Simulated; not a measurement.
# Sn2Pt: a line through an energy map

Aim: follow the energy of Sn₂Pt (Fm-3m, No. 225; 3 atoms in the cell) along one coordinate, normal strain along x, with the other held at normal strain along z = 4.67 %.

Method: DFT PBE, scalar-relativistic, plane waves, PAW.

## (1) Starting point

It takes space group Fm-3m (No. 225, cubic). The conventional cell has a = 6.553 Å, b = 6.553 Å, c = 6.553 Å, α = 90.00°, β = 90.00°, γ = 90.00°. Sn (site symmetry -43m) has 4 Pt at 2.84 Å as nearest neighbours. Pt (site symmetry m-3m) is surrounded by 8 Sn at 2.84 Å.

As a file:

```
CELL_PARAMETERS angstrom
0.00000 3.27675 3.27675
3.27675 0.00000 3.27675
3.27675 3.27675 0.00000
ATOMIC_POSITIONS crystal
Sn 0.25000 0.25000 0.25000
Sn 0.75000 0.75000 0.75000
Pt 0.00000 0.00000 0.00000
```

This cell was relaxed beforehand with the same method: volume 23.46 Å³/atom, gap on the mesh none (metal).

## (2) The scan

The energy is mapped over two homogeneous strains (x along [1 0 0], y along [0 1 0], z along [0 0 1] of the conventional cell).

First coordinate, normal strain along x: 7 values from −7.00 %. Second coordinate, normal strain along z: 7 values from −7.00 %.

Nothing else is relaxed (symmetry fixes all fractional coordinates). Energies count from the relaxed crystal. Points are written as (first, second).

## (3) Point (−4.67 %, 4.67 %)

The input, input.yaml:

```yaml
crystal:
  lattice:
    - [0.0, 3.2767452959, 3.4297693012]
    - [3.1237212906, 0.0, 3.4297693012]
    - [3.1237212906, 3.2767452959, 0.0]
  atoms:
    - { symbol: Sn, position: [0.25, 0.25, 0.25] }
    - { symbol: Sn, position: [0.75, 0.75, 0.75] }
    - { symbol: Pt, position: [0.0, 0.0, 0.0] }
basis:
  ecutwfc: 420
kpoints:
  mp_grid: { grid: [10, 10, 10] }
hamiltonian:
  xc: pbe
scf:
  occupations: { method: gaussian, width: 0.15 }
output:
  forces: true
  stress: true
  eigenvalues: true
```

On the command line:

```
dft run input.yaml --threads 1 --pin off --max-ram 2048MiB --backend cpu --events-out ev --progress --plain --runs-dir out
```

The program printed, cut to the lines that bear on the results:

```text
Warning: RAYON_NUM_THREADS=1 ignored (pool sized by the plan → 1); use --threads N
[...]
Pseudopotentials: kind: paw
Pseudopotential: Sn, paw, valence charge 14, recommended cutoff 420 eV (normal), Sn.paw
Pseudopotential: Pt, paw, valence charge 18, recommended cutoff 420 eV (normal), Pt.paw
Functional definition: PBE
[...]
Crystal: 3 atoms, lattice volume = 70.212 Å³
Basis set: ecut = 420 eV, 1363 PW (Γ), exchange–correlation on 64×64×64 points (8 copies of the dense FFT grid, shifted against one another)
Bands: 28, of which v1, the nominal top of the filled ones, is band 23 counted from 1 (22 counted from 0)
Symmetry: 8 space group operations
Space group: Fmmm (ITA 69), of the structure as read, at distance tolerance 4.1e-5 Å
k-points: 171 of 1000
[...]
SCF iter   1: F=—  HF=-24572.715821 eV  |F-HF|=—  |Δ(HF+E_count)|=         —  Δρ=4.07e-3  dr2=2.32e-2  ethr=1.77e-3  ⟨swp⟩=6.1  Hψ=20151  notcnv=0
[...]
SCF iter   7: F=-24572.711806 eV  HF=-24572.711806 eV  |F-HF|=4.52e-8  |Δ(HF+E_count)|=   6.51e-7  Δρ=7.79e-6  dr2=6.45e-8  ethr=2.17e-10  ⟨swp⟩=4.8  Hψ=21432  notcnv=0
[...]
SCF converged after 7 iterations
Free energy (F): -24572.711806 eV
[...]
E sigma→0 (E₀):  -24572.705942 eV
Entropy (-TS):   -0.011728 eV (-3.909 meV/atom)
Fermi energy:    13.485395 eV
[...]
--- Forces (eV/Å), atoms counted from 1 ---
  atom   1  Sn     0.00000000     0.00000000     0.00000000
  atom   2  Sn     0.00000000     0.00000000     0.00000000
  atom   3  Pt     0.00000000     0.00000000     0.00000000
[...]
--- Stress (GPa, compression-positive) ---
        3.439249       0.000000       0.000000
        0.000000       0.068185       0.000000
        0.000000       0.000000      -2.805692
  P = ⅓ Tr σ = 0.2339 GPa (2.339 kbar)
--- Band table (eV; the first three rows and the last of 171) ---
  k-point 0: bands = ["-85.1984", "-39.4596", "-39.4308", "-39.4052", "-8.3773", "-8.2806", "-8.2631", "-8.2400", "-8.2066", "-8.1184", "-8.1080", "-8.1033", "-8.0297", "-7.9909", "2.1938", "8.4912", "8.6237", "8.7265", "10.0659", "10.2660", "10.4934", "15.2190", "15.2494", "15.8437", [...]
[...]
```

It took 14 s on 1 thread of Arm Neoverse V2, shared host; peak memory 0.51 GiB.

On the map this point reads 22 meV/atom.

## (4) Grid point (−2.33 %, 4.67 %)

input.yaml: that of step 3 with these lines changed.

```diff
@@ -3,4 +3,4 @@
     - [0.0, 3.2767452959, 3.4297693012]
-    - [3.1237212906, 0.0, 3.4297693012]
-    - [3.1237212906, 3.2767452959, 0.0]
+    - [3.2003971305, 0.0, 3.4297693012]
+    - [3.2003971305, 3.2767452959, 0.0]
   atoms:
```

On the command line:

```
dft run input.yaml --threads 1 --pin off --max-ram 2048MiB --backend cpu --events-out ev --progress --plain --runs-dir out
```

The program printed, cut to the lines that bear on the results:

```text
Warning: RAYON_NUM_THREADS=1 ignored (pool sized by the plan → 1); use --threads N
[...]
[... 4 set-up lines as earlier in the session ...]
[...]
Crystal: 3 atoms, lattice volume = 71.935 Å³
Basis set: ecut = 420 eV, 1391 PW (Γ), exchange–correlation on 64×64×64 points (8 copies of the dense FFT grid, shifted against one another)
Bands: 28, of which v1, the nominal top of the filled ones, is band 23 counted from 1 (22 counted from 0)
[... 1 set-up line as earlier in the session ...]
Space group: Fmmm (ITA 69), of the structure as read, at distance tolerance 4.2e-5 Å
k-points: 171 of 1000
[...]
SCF iter   1: F=—  HF=-24572.735730 eV  |F-HF|=—  |Δ(HF+E_count)|=         —  Δρ=4.42e-3  dr2=2.89e-2  ethr=1.77e-3  ⟨swp⟩=6.1  Hψ=20087  notcnv=0
[...]
SCF converged after 7 iterations
Free energy (F): -24572.730598 eV
[...]
E sigma→0 (E₀):  -24572.724980 eV
Entropy (-TS):   -0.011237 eV (-3.746 meV/atom)
Fermi energy:    13.027794 eV
[...]
--- Forces (eV/Å), atoms counted from 1 ---
  atom   1  Sn     0.00000000     0.00000000    -0.00000000
  atom   2  Sn    -0.00000000     0.00000000     0.00000000
  atom   3  Pt     0.00000000     0.00000000     0.00000000
[...]
--- Stress (GPa, compression-positive) ---
        0.119653      -0.000000       0.000000
       -0.000000      -1.499196       0.000000
        0.000000       0.000000      -4.308787
  P = ⅓ Tr σ = -1.8961 GPa (-18.961 kbar)
--- Band table (eV; the first three rows and the last of 171) ---
  k-point 0: bands = ["-85.5515", "-39.8047", "-39.7771", "-39.7633", "-8.7545", "-8.6910", "-8.6592", "-8.6370", "-8.6221", "-8.5306", "-8.5263", "-8.5211", "-8.4480", "-8.4219", "1.9627", "8.2363", "8.3008", "8.4065", "9.7570", "9.9062", "9.9313", "14.9461", "14.9664", "15.2483", [...]
[...]
```

Run time: 14 s. Hardware: 1 thread of Arm Neoverse V2, shared host; peak memory 0.52 GiB.

On the map this point reads 15 meV/atom.

## (5) Point (0.00 %, 4.67 %)

input.yaml: that of step 4 with these lines changed.

```diff
@@ -3,4 +3,4 @@
     - [0.0, 3.2767452959, 3.4297693012]
-    - [3.2003971305, 0.0, 3.4297693012]
-    - [3.2003971305, 3.2767452959, 0.0]
+    - [3.2767452959, 0.0, 3.4297693012]
+    - [3.2767452959, 3.2767452959, 0.0]
   atoms:
@@ -21 +21,5 @@
   eigenvalues: true
+  write_density: true
+  write_potential: true
+  elf: true
+  volumetric_format: npy
```

On the command line:

```
dft run input.yaml --threads 1 --pin off --max-ram 2048MiB --backend cpu --events-out ev --progress --plain --runs-dir out
```

The program printed, cut to the lines that bear on the results:

```text
Warning: RAYON_NUM_THREADS=1 ignored (pool sized by the plan → 1); use --threads N
[...]
[... 4 set-up lines as earlier in the session ...]
[...]
Crystal: 3 atoms, lattice volume = 73.651 Å³
Basis set: ecut = 420 eV, 1435 PW (Γ), exchange–correlation on 64×64×64 points (8 copies of the dense FFT grid, shifted against one another)
Bands: 28, of which v1, the nominal top of the filled ones, is band 23 counted from 1 (22 counted from 0)
Symmetry: 16 space group operations
Space group: I4/mmm (ITA 139), of the structure as read, at distance tolerance 4.2e-5 Å
k-points: 102 of 1000
[...]
SCF iter   1: F=—  HF=-24572.721689 eV  |F-HF|=—  |Δ(HF+E_count)|=         —  Δρ=4.59e-3  dr2=3.28e-2  ethr=1.77e-3  ⟨swp⟩=6.0  Hψ=11936  notcnv=0
[...]
SCF converged after 6 iterations
Free energy (F): -24572.715879 eV
[...]
E sigma→0 (E₀):  -24572.710385 eV
Entropy (-TS):   -0.010989 eV (-3.663 meV/atom)
Fermi energy:    12.589289 eV
[...]
--- Forces (eV/Å), atoms counted from 1 ---
  atom   1  Sn    -0.00000000     0.00000000     0.00000000
  atom   2  Sn     0.00000000    -0.00000000     0.00000000
  atom   3  Pt     0.00000000     0.00000000    -0.00000000
[...]
--- Stress (GPa, compression-positive) ---
       -2.807320       0.000000       0.000000
        0.000000      -2.807320       0.000000
        0.000000       0.000000      -5.565050
  P = ⅓ Tr σ = -3.7266 GPa (-37.266 kbar)
--- Band table (eV; the first three rows and the last of 102) ---
  k-point 0: bands = ["-85.8878", "-40.1335", "-40.1058", "-40.1058", "-9.1266", "-9.0833", "-9.0432", "-9.0212", "-9.0212", "-8.9273", "-8.9273", "-8.9221", "-8.8507", "-8.8329", "1.7386", "7.9961", "7.9961", "8.1055", "9.4054", "9.4588", "9.5678", "14.6820", "14.6820", "14.6916", [...]
[...]
```

Run time: 11 s. Hardware: 1 thread of Arm Neoverse V2, shared host; peak memory 0.43 GiB.

Axes a, b and c in the maps are those of the conventional cell.

Density in the ac plane at y = 0.000 (fractional), which holds Sn and Pt.

Ten even steps from ' ' (0.01 e/Å³) to '@' (14.10 e/Å³):
```
**++::                      ::++
::::..                      ..::
              ......            
            ..==**==..          
            ::**@@**::          
            ..==**==..          
              ......            
                                
                                
                                
                                
                                
              ......            
            ..==**==..          
            ::**@@**::          
            ..==**==..          
              ......            
::::..                      ..::
**++::                      ::++
%%##--..                  ..--##
```
Columns run along a and rows up along c, over one cell in 16 and 20 even steps from the bottom left corner. Atoms in the plane (fractional): Sn at (0.50, 0.75), Sn at (0.50, 0.25), Pt at (0.00, 0.00).

ELF in the same plane.

Ten even steps from ' ' (0.00) to '@' (0.68):
```
@@@@%%++==++++======++++==++%%@@
%%##++==++++==========++++==++##
++====++++====------====++++====
======++====::      ::====++====
------======::      ::======----
....::--====--      --====--::..
    ..::======------======::..  
      ..--==============--..    
        ..--==========--..      
        ..::----------::..      
        ..--==========--..      
      ..--==============--..    
    ..::======------======::..  
....::--====--      --====--::..
------======::      ::======----
======++====::      ::====++====
++====++++====------====++++====
%%##++==++++==========++++==++##
@@@@%%++==++++======++++==++%%@@
@@@@@@**========--========**@@@@
```
Columns run along a and rows up along c, over one cell in 16 and 20 even steps from the bottom left corner. Atoms in the plane (fractional): Sn at (0.50, 0.75), Sn at (0.50, 0.25), Pt at (0.00, 0.00).

Both are smooth PAW fields of the valence electrons: close to the nuclei they are not physical.

On the map this point reads 20 meV/atom.

## (6) Point (2.33 %, 4.67 %)

input.yaml: that of step 5 with these lines changed.

```diff
@@ -3,4 +3,4 @@
     - [0.0, 3.2767452959, 3.4297693012]
-    - [3.2767452959, 0.0, 3.4297693012]
-    - [3.2767452959, 3.2767452959, 0.0]
+    - [3.3530934613, 0.0, 3.4297693012]
+    - [3.3530934613, 3.2767452959, 0.0]
   atoms:
@@ -21,5 +21 @@
   eigenvalues: true
-  write_density: true
-  write_potential: true
-  elf: true
-  volumetric_format: npy
```

On the command line:

```
dft run input.yaml --threads 1 --pin off --max-ram 2048MiB --backend cpu --events-out ev --progress --plain --runs-dir out
```

The program printed, cut to the lines that bear on the results:

```text
Warning: RAYON_NUM_THREADS=1 ignored (pool sized by the plan → 1); use --threads N
[...]
[... 4 set-up lines as earlier in the session ...]
[...]
Crystal: 3 atoms, lattice volume = 75.367 Å³
Basis set: ecut = 420 eV, 1455 PW (Γ), exchange–correlation on 64×72×64 points (8 copies of the dense FFT grid, shifted against one another)
Bands: 28, of which v1, the nominal top of the filled ones, is band 23 counted from 1 (22 counted from 0)
[... 2 set-up lines as earlier in the session ...]
k-points: 171 of 1000
[...]
SCF iter   1: F=—  HF=-24572.677879 eV  |F-HF|=—  |Δ(HF+E_count)|=         —  Δρ=4.59e-3  dr2=3.40e-2  ethr=1.77e-3  ⟨swp⟩=6.0  Hψ=20006  notcnv=0
[...]
SCF converged after 6 iterations
Free energy (F): -24572.671878 eV
[...]
E sigma→0 (E₀):  -24572.665987 eV
Entropy (-TS):   -0.011781 eV (-3.927 meV/atom)
Fermi energy:    12.172487 eV
[...]
--- Forces (eV/Å), atoms counted from 1 ---
  atom   1  Sn     0.00000000     0.00000000     0.00000000
  atom   2  Sn     0.00000000     0.00000000     0.00000000
  atom   3  Pt     0.00000000     0.00000000     0.00000000
[...]
--- Stress (GPa, compression-positive) ---
       -5.337905       0.000000       0.000000
        0.000000      -3.911681       0.000000
        0.000000       0.000000      -6.597780
  P = ⅓ Tr σ = -5.2825 GPa (-52.825 kbar)
--- Band table (eV; the first three rows and the last of 171) ---
  k-point 0: bands = ["-86.2090", "-40.4473", "-40.4338", "-40.4197", "-9.4957", "-9.4574", "-9.4162", "-9.4063", "-9.3942", "-9.3135", "-9.3105", "-9.3085", "-9.2409", "-9.2260", "1.5198", "7.7075", "7.7681", "7.8208", "8.9105", "9.1641", "9.2541", "14.1409", "14.4239", "14.4243", [...]
[...]
```

It took 15 s on 1 thread of Arm Neoverse V2, shared host; peak memory 0.53 GiB.

Energy on the map's scale: 35 meV/atom.

## (7) Point (4.67 %, 4.67 %)

input.yaml: that of step 6 with these lines changed.

```diff
@@ -3,4 +3,4 @@
     - [0.0, 3.2767452959, 3.4297693012]
-    - [3.3530934613, 0.0, 3.4297693012]
-    - [3.3530934613, 3.2767452959, 0.0]
+    - [3.4297693012, 0.0, 3.4297693012]
+    - [3.4297693012, 3.2767452959, 0.0]
   atoms:
```

On the command line:

```
dft run input.yaml --threads 1 --pin off --max-ram 2048MiB --backend cpu --events-out ev --progress --plain --runs-dir out
```

The program printed, cut to the lines that bear on the results:

```text
Warning: RAYON_NUM_THREADS=1 ignored (pool sized by the plan → 1); use --threads N
[...]
[... 4 set-up lines as earlier in the session ...]
[...]
Crystal: 3 atoms, lattice volume = 77.091 Å³
Basis set: ecut = 420 eV, 1487 PW (Γ), exchange–correlation on 64×72×64 points (8 copies of the dense FFT grid, shifted against one another)
Bands: 28, of which v1, the nominal top of the filled ones, is band 23 counted from 1 (22 counted from 0)
[... 1 set-up line as earlier in the session ...]
Space group: I4/mmm (ITA 139), of the structure as read, at distance tolerance 4.3e-5 Å
k-points: 102 of 1000
[...]
SCF iter   1: F=—  HF=-24572.608461 eV  |F-HF|=—  |Δ(HF+E_count)|=         —  Δρ=4.49e-3  dr2=3.33e-2  ethr=1.77e-3  ⟨swp⟩=6.0  Hψ=11944  notcnv=0
[...]
SCF converged after 6 iterations
Free energy (F): -24572.602702 eV
[...]
E sigma→0 (E₀):  -24572.596035 eV
Entropy (-TS):   -0.013335 eV (-4.445 meV/atom)
Fermi energy:    11.780987 eV
[...]
--- Forces (eV/Å), atoms counted from 1 ---
  atom   1  Sn     0.00000000     0.00000000    -0.00000000
  atom   2  Sn     0.00000000     0.00000000     0.00000000
  atom   3  Pt     0.00000000     0.00000000     0.00000000
[...]
--- Stress (GPa, compression-positive) ---
       -7.458321       0.000000       0.000000
        0.000000      -4.825420       0.000000
        0.000000       0.000000      -7.458321
  P = ⅓ Tr σ = -6.5807 GPa (-65.807 kbar)
--- Band table (eV; the first three rows and the last of 102) ---
  k-point 0: bands = ["-86.5144", "-40.7463", "-40.7463", "-40.7187", "-9.8600", "-9.8152", "-9.7781", "-9.7781", "-9.7562", "-9.6859", "-9.6810", "-9.6810", "-9.6192", "-9.6025", "1.3056", "7.4344", "7.5513", "7.5513", "8.4426", "8.8690", "8.9680", "13.6226", "14.1627", "14.1627", [...]
[...]
```

Wall time 8.9 s (1 thread of Arm Neoverse V2, shared host); peak memory 0.45 GiB.

On the map this point reads 58 meV/atom.

## (8) The line in numbers

| normal strain along x (%) | step | energy (meV/atom) | slope (meV/atom per %) | pressure (GPa) |
| --- | --- | --- | --- | --- |
| −7.00 | – | 40 | −11.0 | 2.7 |
| −4.67 | 3 | 22 | −5.3 | 0.2 |
| −2.33 | 4 | 15 | −0.2 | −1.9 |
| 0.00 | 5 | 20 | 4.3 | −3.7 |
| 2.33 | 6 | 35 | 8.2 | −5.3 |
| 4.67 | 7 | 58 | 11.4 | −6.6 |
| 7.00 | – | 88 | 14.1 | −7.6 |

Energies count from the relaxed crystal. Rows without a step come from runs not printed here or follow by symmetry. Slopes come from the forces and the stress, not from differences of energies.

What this shows: The lowest point of the line is at −2.33 %, 15 meV/atom from the zero. A fit to energies and slopes at the lowest point and its two neighbours puts the minimum at −2.242 %, with a curvature of about 2 meV/atom per %². Divided by the reference volume, that is a stiffness of about 140 GPa for this pattern of strain. The well is lopsided: two grid steps out, the energy rises by 25 meV/atom towards smaller values and 20 meV/atom towards larger ones. The highest point, at 7.00 %, lies 72 meV/atom above the lowest. This is one cut through a surface in two coordinates; the map's lowest point lies off it. Spin-orbit coupling is left out, which matters for the bands of Pt.
